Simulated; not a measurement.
# C₂H₇AlBF: a spread of methods and bases

Aim: run C₂H₇AlBF under a spread of inputs, and see what each costs and gives.

Method: the settings change from run to run; program: unnamed code, Gaussian basis.

## Step 1: The relaxed structure

The structure was relaxed beforehand with PBE0-D4 in a triple-zeta def2 set.

SMILES `CB(F)[CH2][AlH2]`, 12 atoms, charge 0, spin multiplicity 1.

Atoms are counted from 1 here; the program's logs count them from 0.

Bond lengths: C1–B2 1.566 Å, C1–H6 1.091 Å, C1–H7 1.097 Å, C1–H8 1.094 Å, B2–F3 1.346 Å, B2–C4 1.539 Å, C4–Al5 1.963 Å, C4–H9 1.097 Å, C4–H10 1.093 Å, Al5–H11 1.585 Å, Al5–H12 1.587 Å. Angles: B2–C1–H6 113.8°, B2–C1–H7 108.6°, B2–C1–H8 111.6°, H6–C1–H7 107.5°, H6–C1–H8 109.0°, H7–C1–H8 106.0°, C1–B2–F3 116.6°, C1–B2–C4 125.8°, F3–B2–C4 117.6°, B2–C4–Al5 110.4°, B2–C4–H9 111.3°, B2–C4–H10 113.4°, Al5–C4–H9 103.3°, Al5–C4–H10 106.8°, H9–C4–H10 111.1°, C4–Al5–H11 120.3°, C4–Al5–H12 119.2°, H11–Al5–H12 120.4°.

## Step 2: RPBE/6-31G

Options: multiplicity 3, D3(BJ) with three-body dispersion, the search for lower states set to light.

in.yaml

```yaml
crystal:
  periodic: [false, false, false]
  atoms:
    - {symbol: C, position_ang: [-1.626547, 0.744240, -0.364461]}
    - {symbol: B, position_ang: [-0.731165, -0.182765, 0.525022]}
    - {symbol: F, position_ang: [-1.008270, -0.203720, 1.842127]}
    - {symbol: C, position_ang: [0.455198, -1.030032, 0.033384]}
    - {symbol: Al, position_ang: [2.105723, 0.032175, 0.042522]}
    - {symbol: H, position_ang: [-1.225423, 0.915182, -1.364645]}
    - {symbol: H, position_ang: [-2.610916, 0.274249, -0.480565]}
    - {symbol: H, position_ang: [-1.808353, 1.709514, 0.116915]}
    - {symbol: H, position_ang: [0.337866, -1.304653, -1.021844]}
    - {symbol: H, position_ang: [0.643404, -1.912366, 0.650663]}
    - {symbol: H, position_ang: [3.284958, -0.330366, 1.038332]}
    - {symbol: H, position_ang: [2.260225, 1.233442, -0.983550]}
basis:
  gaussian: {orbitals: 6-31G}
magnetization: {spin_polarized: true, initial_magnetization: 2}
hamiltonian: {xc: {name: RPBE}, dispersion: d3bjatm}
scf: {lower_state_search: light}
```

Launch:

```sh
dft run in.yaml --threads 4 --pin off --events-out ev --progress --plain --max-ram 10444MiB
```

The log of the run:

```text
Functional definition: RPBE
  name "RPBE"
  cite "Hammer, Hansen & Nørskov, Phys. Rev. B 59, 7413 (1999) doi:10.1103/PhysRevB.59.7413"
  cite "Perdew, Burke & Ernzerhof, Phys. Rev. Lett. 77, 3865 (1996) doi:10.1103/PhysRevLett.77.3865"
  parameter kappa = 0.804
  parameter beta = 0.06672455060314922
  exchange = rpbe_x(kappa = kappa, mu = beta*pi^2/3)
  correlation = pbe_c(beta = beta)
817 factors; integrals over basis functions are off by at most 1.8e-4 eV
mean field evaluation 1: about -12158.4200 eV, gradient 5.1e1 eV
mean field evaluation 2: about -12062.9035 eV, gradient 1.1e2 eV
mean field evaluation 4: about -12167.7524 eV, gradient 2.3e1 eV
mean field evaluation 8: about -12172.4774 eV, gradient 6.9e0 eV
mean field evaluation 16: about -12172.7986 eV, gradient 3.4e0 eV
mean field evaluation 32: about -12172.9191 eV, gradient 7.0e-6 eV
mean field evaluation 64: about -12172.8797 eV, gradient 7.7e-2 eV
mean field -12172.91912440 eV, -447.3465267209 hartree, gradient 7.0e-6 eV, S^2 2.002503; 6 other end points of the search recorded, 0 dependent functions left out
reference -12172.91917266 eV, -447.3465284943 hartree; 24, 22 occupied and 39, 41 virtual orbitals, 817 factors
Total energy: -12174.10110820 eV, -447.3899638241 hartree
```

Run time: 3.4 s. Hardware: 4 threads of AMD EPYC 7B13, shared host.

⟨S²⟩ 2.003.

## Step 3: HSE06/6-31G*

Set apart from the defaults: D4 dispersion, the search for lower states set to light.

Changes to in.yaml since step 2:

```diff
@@ -16,5 +16,4 @@
 basis:
-  gaussian: {orbitals: 6-31G}
-magnetization: {spin_polarized: true, initial_magnetization: 2}
-hamiltonian: {xc: {name: RPBE}, dispersion: d3bjatm}
+  gaussian: {orbitals: "6-31G*"}
+hamiltonian: {xc: {name: HSE06}, dispersion: d4}
 scf: {lower_state_search: light}
```

Same command.

The log of the run (excerpt; [...] marks lines left out):

```text
Functional definition: HSE06
  name "HSE06"
  cite "Heyd, Scuseria & Ernzerhof, J. Chem. Phys. 118, 8207 (2003) doi:10.1063/1.1564060"
  cite "Krukau, Vydrov, Izmaylov & Scuseria, J. Chem. Phys. 125, 224106 (2006) doi:10.1063/1.2404663"
  cite "Heyd & Scuseria, J. Chem. Phys. 120, 7274 (2004) doi:10.1063/1.1668634"
  cite "Ernzerhof & Perdew, J. Chem. Phys. 109, 3313 (1998) doi:10.1063/1.476928"
  cite "Perdew, Burke & Ernzerhof, Phys. Rev. Lett. 77, 3865 (1996) doi:10.1103/PhysRevLett.77.3865"
  parent pbe
[...]
  # The whole range is PBE's own exchange, as in plane waves. The composition of these papers is wPBEh.
[...]
940 factors; integrals over basis functions are off by at most 8.3e-4 eV
130 factors; integrals over basis functions are off by at most 3.2e-7 eV
[...]
mean field -12169.63400460 eV, -447.2258007950 hartree, gradient 2.4e-5 eV, S^2 0.000000; 0 other end points of the search recorded, 0 dependent functions left out
reference -12169.63404641 eV, -447.2258023313 hartree; 23, 23 occupied and 70, 70 virtual orbitals, 940 factors
Total energy: -12169.80562129 eV, -447.2321075917 hartree
```

It took 1.1 s on 4 threads of AMD EPYC 7B13, shared host.

## Step 4: BHLYP/cc-pVDZ

This run has atoms shaken by 0.15 Å, density fitting with def2-universal-jkfit, high accuracy.

in.yaml

```yaml
crystal:
  periodic: [false, false, false]
  atoms:
    - {symbol: C, position_ang: [-1.690290, 0.769175, -0.270436]}
    - {symbol: B, position_ang: [-0.687575, -0.386799, 0.603435]}
    - {symbol: F, position_ang: [-1.019846, -0.063573, 1.753253]}
    - {symbol: C, position_ang: [0.307078, -0.998153, 0.056336]}
    - {symbol: Al, position_ang: [1.809538, -0.086070, -0.005593]}
    - {symbol: H, position_ang: [-1.261792, 1.092242, -1.495742]}
    - {symbol: H, position_ang: [-2.487412, 0.216401, -0.523160]}
    - {symbol: H, position_ang: [-1.819482, 1.704113, 0.097208]}
    - {symbol: H, position_ang: [0.467719, -1.359383, -1.027331]}
    - {symbol: H, position_ang: [0.705570, -1.866546, 0.948996]}
    - {symbol: H, position_ang: [3.201127, -0.139462, 1.100572]}
    - {symbol: H, position_ang: [2.273710, 1.195235, -0.757530]}
basis:
  gaussian: {orbitals: cc-pVDZ, fitting: {mean_field: def2-universal-jkfit}}
hamiltonian: {xc: {name: BHLYP}}
accuracy: high
output: {forces: true}
```

Same command.

The log of the run (excerpt; [...] marks lines left out):

```text
Functional definition: BHLYP
  name "BHLYP"
  cite "Becke, J. Chem. Phys. 98, 1372 (1993) doi:10.1063/1.464304"
  cite "Becke, Phys. Rev. A 38, 3098 (1988) doi:10.1103/PhysRevA.38.3098"
  cite "Lee, Yang & Parr, Phys. Rev. B 37, 785 (1988) doi:10.1103/PhysRevB.37.785"
[...]
556 factors; integrals over basis functions are off by at most 4.2e-1 eV
[...]
mean field -12172.31032224 eV, -447.3241536539 hartree, gradient 5.7e-8 eV, S^2 0.000000; 0 other end points of the search recorded, 0 dependent functions left out
[...]
reference -12172.31035443 eV, -447.3241548370 hartree; 23, 23 occupied and 86, 86 virtual orbitals, 556 factors
Total energy: -12172.31035443 eV, -447.3241548370 hartree
Atom 0 at    -1.690290     0.769175    -0.270436 Å, force     6.549089    -2.100552    -5.138648 eV/Å
Atom 1 at    -0.687575    -0.386799     0.603435 Å, force    -9.714089     9.412573    -2.985247 eV/Å
Atom 2 at    -1.019846    -0.063573     1.753253 Å, force    -0.469320    -0.549034     6.784730 eV/Å
Atom 3 at     0.307078    -0.998153     0.056336 Å, force     7.622712   -11.574027    -2.377640 eV/Å
Atom 4 at     1.809538    -0.086070    -0.005593 Å, force     5.717582     3.219501     1.997918 eV/Å
Atom 5 at    -1.261792     1.092242    -1.495742 Å, force    -0.964049    -1.195206     3.494920 eV/Å
Atom 6 at    -2.487412     0.216401    -0.523160 Å, force    -3.993330    -1.607520    -0.737599 eV/Å
Atom 7 at    -1.819482     1.704113     0.097208 Å, force    -0.806083     2.733588     1.989445 eV/Å
Atom 8 at     0.467719    -1.359383    -1.027331 Å, force    -1.112271     0.226980     1.637969 eV/Å
Atom 9 at     0.705570    -1.866546     0.948996 Å, force    -0.837305     1.970620    -2.936721 eV/Å
Atom 10 at     3.201127    -0.139462     1.100572 Å, force    -1.484442    -0.659686    -0.838693 eV/Å
Atom 11 at     2.273710     1.195235    -0.757530 Å, force    -0.508495     0.122763    -0.890433 eV/Å
Dipole moment:     0.000854    -0.565737    -0.269097 e Å
```

Wall time 1.9 s (4 threads of AMD EPYC 7B13, shared host).

Largest force 14.061 eV/Å, dipole 3.01 D.

## Step 5: PBE0/def2-SVPD

Options: a point charge of -1.00 e beside it, relativity set to scalar.

in.yaml

```yaml
crystal:
  periodic: [false, false, false]
  atoms:
    - {symbol: C, position_ang: [-1.626547, 0.744240, -0.364461]}
    - {symbol: B, position_ang: [-0.731165, -0.182765, 0.525022]}
    - {symbol: F, position_ang: [-1.008270, -0.203720, 1.842127]}
    - {symbol: C, position_ang: [0.455198, -1.030032, 0.033384]}
    - {symbol: Al, position_ang: [2.105723, 0.032175, 0.042522]}
    - {symbol: H, position_ang: [-1.225423, 0.915182, -1.364645]}
    - {symbol: H, position_ang: [-2.610916, 0.274249, -0.480565]}
    - {symbol: H, position_ang: [-1.808353, 1.709514, 0.116915]}
    - {symbol: H, position_ang: [0.337866, -1.304653, -1.021844]}
    - {symbol: H, position_ang: [0.643404, -1.912366, 0.650663]}
    - {symbol: H, position_ang: [3.284958, -0.330366, 1.038332]}
    - {symbol: H, position_ang: [2.260225, 1.233442, -0.983550]}
basis:
  gaussian: {orbitals: def2-SVPD, point_charges: [{charge: -1.00, position_ang: [6.322, 0.987, 0.981]}]}
hamiltonian: {xc: {name: PBE0}, pseudopotentials: {relativity: scalar}}
output: {forces: true}
```

Same command.

The log of the run (excerpt; [...] marks lines left out):

```text
Functional definition: PBE0
  name "PBE0"
  cite "Adamo & Barone, J. Chem. Phys. 110, 6158 (1999) doi:10.1063/1.478522"
  cite "Perdew, Burke & Ernzerhof, Phys. Rev. Lett. 77, 3865 (1996) doi:10.1103/PhysRevLett.77.3865"
  parent pbe
[...]
1375 factors; their error is unknown
[...]
mean field -12178.74301444 eV, -447.5605507321 hartree, gradient 7.1e-5 eV, S^2 0.000000; 0 other end points of the search recorded, 0 dependent functions left out
[...]
reference -12178.74305941 eV, -447.5605523848 hartree; 23, 23 occupied and 140, 140 virtual orbitals, 1375 factors
Total energy: -12178.74305941 eV, -447.5605523848 hartree
Relativity: scalar
Atom 0 at    -1.626547     0.744240    -0.364461 Å, force    -0.045273    -0.017611     0.069781 eV/Å
Atom 1 at    -0.731165    -0.182765     0.525022 Å, force     0.433194    -0.223482    -0.399059 eV/Å
Atom 2 at    -1.008270    -0.203720     1.842127 Å, force    -0.191293     0.034696     0.422815 eV/Å
Atom 3 at     0.455198    -1.030032     0.033384 Å, force    -0.544936     0.103952     0.054909 eV/Å
Atom 4 at     2.105723     0.032175     0.042522 Å, force     0.894131     0.257519     0.223069 eV/Å
Atom 5 at    -1.225423     0.915182    -1.364645 Å, force     0.121501     0.032682    -0.209562 eV/Å
Atom 6 at    -2.610916     0.274249    -0.480565 Å, force    -0.209967    -0.107334    -0.019363 eV/Å
Atom 7 at    -1.808353     1.709514     0.116915 Å, force    -0.022217     0.221583     0.108569 eV/Å
Atom 8 at     0.337866    -1.304653    -1.021844 Å, force    -0.018065    -0.048027    -0.252565 eV/Å
Atom 9 at     0.643404    -1.912366     0.650663 Å, force     0.083111    -0.164466     0.155549 eV/Å
Atom 10 at     3.284958    -0.330366     1.038332 Å, force    -0.202331    -0.080242    -0.004284 eV/Å
Atom 11 at     2.260225     1.233442    -0.983550 Å, force    -0.230089     0.007216    -0.112065 eV/Å
Dipole moment:     0.434006    -0.045285    -0.247494 e Å
```

It took 2.1 s on 4 threads of AMD EPYC 7B13, shared host.

Largest force 0.957 eV/Å, dipole 2.41 D.

## Step 6: revPBE/def2-TZVPD

Options: charge -1, multiplicity 2, coordinates scaled by 0.92, D3(BJ) with three-body dispersion.

in.yaml

```yaml
crystal:
  periodic: [false, false, false]
  atoms:
    - {symbol: C, position_ang: [-1.496423, 0.684700, -0.335304]}
    - {symbol: B, position_ang: [-0.672672, -0.168144, 0.483020]}
    - {symbol: F, position_ang: [-0.927609, -0.187423, 1.694757]}
    - {symbol: C, position_ang: [0.418782, -0.947629, 0.030713]}
    - {symbol: Al, position_ang: [1.937265, 0.029601, 0.039120]}
    - {symbol: H, position_ang: [-1.127389, 0.841967, -1.255473]}
    - {symbol: H, position_ang: [-2.402043, 0.252309, -0.442120]}
    - {symbol: H, position_ang: [-1.663685, 1.572753, 0.107562]}
    - {symbol: H, position_ang: [0.310837, -1.200281, -0.940096]}
    - {symbol: H, position_ang: [0.591932, -1.759377, 0.598610]}
    - {symbol: H, position_ang: [3.022161, -0.303936, 0.955266]}
    - {symbol: H, position_ang: [2.079407, 1.134767, -0.904866]}
basis:
  gaussian: {orbitals: def2-TZVPD}
total_charge: -1
magnetization: {spin_polarized: true, initial_magnetization: 1}
hamiltonian: {xc: {name: revPBE}, dispersion: d3bjatm}
output: {forces: true}
```

Same command.

The log of the run (excerpt; [...] marks lines left out):

```text
Functional definition: revPBE
  name "revPBE"
  cite "Zhang & Yang, Phys. Rev. Lett. 80, 890 (1998) doi:10.1103/PhysRevLett.80.890"
  cite "Perdew, Burke & Ernzerhof, Phys. Rev. Lett. 77, 3865 (1996) doi:10.1103/PhysRevLett.77.3865"
[...]
1331 factors; their error is unknown
[...]
mean field -12176.61875212 eV, -447.4824855320 hartree, gradient 1.7e-5 eV, S^2 0.753337; 7 other end points of the search recorded, 0 dependent functions left out
[...]
reference -12176.61882897 eV, -447.4824883558 hartree; 24, 23 occupied and 233, 234 virtual orbitals, 1331 factors
Total energy: -12177.21076466 eV, -447.5042415912 hartree
Atom 0 at    -1.496423     0.684700    -0.335304 Å, force    -0.250409     0.585639    -0.689121 eV/Å
Atom 1 at    -0.672672    -0.168144     0.483020 Å, force     1.502784     0.098530    -2.682106 eV/Å
Atom 2 at    -0.927609    -0.187423     1.694757 Å, force    -2.065141    -0.184140     7.983130 eV/Å
Atom 3 at     0.418782    -0.947629     0.030713 Å, force    -0.358639    -0.929867    -0.657080 eV/Å
Atom 4 at     1.937265     0.029601     0.039120 Å, force     1.357517     1.014054     0.091644 eV/Å
Atom 5 at    -1.127389     0.841967    -1.255473 Å, force     1.464052     0.677481    -3.703130 eV/Å
Atom 6 at    -2.402043     0.252309    -0.442120 Å, force    -3.672661    -1.739649    -0.461358 eV/Å
Atom 7 at    -1.663685     1.572753     0.107562 Å, force    -0.653629     3.529550     1.700400 eV/Å
Atom 8 at     0.310837    -1.200281    -0.940096 Å, force    -0.298593    -1.142754    -3.755830 eV/Å
Atom 9 at     0.591932    -1.759377     0.598610 Å, force     0.791154    -3.248058     2.220771 eV/Å
Atom 10 at     3.022161    -0.303936     0.955266 Å, force     1.933285    -0.603736     1.704205 eV/Å
Atom 11 at     2.079407     1.134767    -0.904866 Å, force     0.250281     1.942949    -1.751524 eV/Å
Dipole moment:    -1.076629    -0.242345    -0.074239 e Å
```

Run time: 8.5 s. Hardware: 4 threads of AMD EPYC 7B13, shared host; peak memory 0.62 GiB.

Largest force 8.248 eV/Å, ⟨S²⟩ 0.753.

(Part 1 of 2 ends here.)
